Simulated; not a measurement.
# GeH+ (singlet): inputs that go wrong at distance Ge1–H2 = 1.589 Å

3 inputs are run for GeH+ (singlet) as typed; the log has to tell whether the result can be used and what must change.

Program: an electronic-structure code, Gaussian basis. Level of theory: the settings change from run to run. These are calculated values, not measurements.

21 further runs of the same task are left out: 15 that didn't finish, 6 set aside as unsound or not needed.

**1. The system**

The geometry derives from a PBE0/def2-TZVP stationary point (not a proven minimum). One bond is set to the value named and the two fragments are kept rigid. No spin-orbit coupling is included. The filled d shell of Ge may be among the frozen orbitals whatever the setting's name suggests; the logs give the count.

2 atoms, charge 1, spin multiplicity 1.

Atoms are counted from 1 here; the program's logs count them from 0.

Bond lengths: Ge1–H2 1.589 Å.

Geometry (Å):

```
Ge    0.0000    0.0000    0.0000
H     0.0000    0.0000    1.5886
```

**2. Input 1**

Contents of in.yaml:

```yaml
crystal:
  periodic: [false, false, false]
  atoms:
    - {symbol: Ge, position_ang: [0.000000, 0.000000, 0.000000]}
    - {symbol: H, position_ang: [0.000000, 0.000000, 1.588631]}
basis:
  gaussian: {orbitals: cc-pVDZ}
total_charge: 1
correlation: {method: fic_mrcisd_q, electrons: valence, active_space: {window: {electrons: 2, orbitals: 2}}}
magnetization: {spin_polarized: true, initial_magnetization: 0}
```

On the command line:

```console
$ dft run in.yaml --threads 1 --pin off --events-out ev --progress --plain --max-ram 2393MiB
```

Log:

```text
Error: invalid value for `correlation.active_space`: it starts from restricted Hartree–Fock orbitals; set hamiltonian.xc: hf without magnetization.spin_polarized
```

Wall time 0.03 s (1 thread of Arm Neoverse V1, shared host).

What is wrong: The run was refused. An active space is asked on unrestricted orbitals. Cure: drop spin_polarized: true.

**3. Input 2**

Contents of in.yaml:

```yaml
crystal:
  periodic: [false, false, false]
  atoms:
    - {symbol: Ge, position_ang: [0.000000, 0.000000, 0.000000]}
    - {symbol: H, position_ang: [0.000000, 0.000000, 1.588631]}
basis:
  gaussian: {orbitals: def2-SVP, fitting: {mean_field: def2-universal-jkfit}}
total_charge: 1
magnetization: {spin_polarized: true, initial_magnetization: 1}
correlation: {method: ccsd, electrons: outside_noble_gas}
output: {forces: true}
```

The command is unchanged.

Log:

```text
Error: a molecule whose nuclei and cores have a total charge of 33 cannot have a net charge of 1 together with 1 unpaired electrons
```

It took 0.03 s on 1 thread of Arm Neoverse V1, shared host.

What is wrong: The run was refused. The number of unpaired electrons doesn't fit the electron count. To mend it, make charge and initial_magnetization agree.

**4. Input 3**

Contents of in.yaml:

```yaml
crystal:
  periodic: [false, false, false]
  atoms:
    - {symbol: Ge, position_ang: [0.000000, 0.000000, 0.000000]}
    - {symbol: H, position_ang: [0.000000, 0.000000, 1.588631]}
basis:
  gaussian: {orbitals: def2-mTZVP}
total_charge: 1
correlation: {method: fic_mrcisd_q, electrons: valence, active_space: {window: {electrons: 2, orbitals: 2}, states: [{multiplicity: 1, irrep: 12, weights: [1]}]}}
```

The command is unchanged.

Log:

```text
Functional definition: HF
  name "HF"
  cite "Fock, Z. Phys. 61, 126 (1930) doi:10.1007/BF01340294"
  parent pbe
  exchange = exact_x
  correlation = 0
548 factors; integrals over basis functions are off by at most 1.4e-7 eV
mean field evaluation 1: about -56480.2292 eV, gradient 9.2e0 eV
mean field evaluation 2: about -56480.2292 eV, gradient 9.2e0 eV
mean field evaluation 4: about -56480.5524 eV, gradient 1.2e0 eV
mean field evaluation 8: about -56480.5560 eV, gradient 1.4e-3 eV
mean field -56480.55596213 eV, -2075.6221477123 hartree, gradient 1.6e-6 eV, S^2 0.000000; 0 other end points of the search recorded, 0 dependent functions left out
reference -56480.55596213 eV, -2075.6221477123 hartree; 16, 16 occupied and 23, 23 virtual orbitals, 548 factors
Error: the irrep 12 is not accepted for these orbitals, which take A1, B1, B2, A2, or 1 to 4
```

Run time: 0.42 s. Hardware: 1 thread of Arm Neoverse V1, shared host.

Diagnosis: The run stopped with an error. The symmetry label isn't in the molecule's group. Cure: name an irrep that the log lists.

**5. Summary**

| input | level | ended | cause | time |
| --- | --- | --- | --- | --- |
| 1 | MRCISD+Q(2,2)/cc-pVDZ | refused | an active space is asked on unrestricted orbitals | 0.03 s |
| 2 | CCSD on UHF/def2-SVP | refused | the number of unpaired electrons doesn't fit the electron count | 0.03 s |
| 3 | MRCISD+Q(2,2)/def2-mTZVP | stopped by an error | the symmetry label isn't in the molecule's group | 0.42 s |

2 refused, 1 stopped by an error.
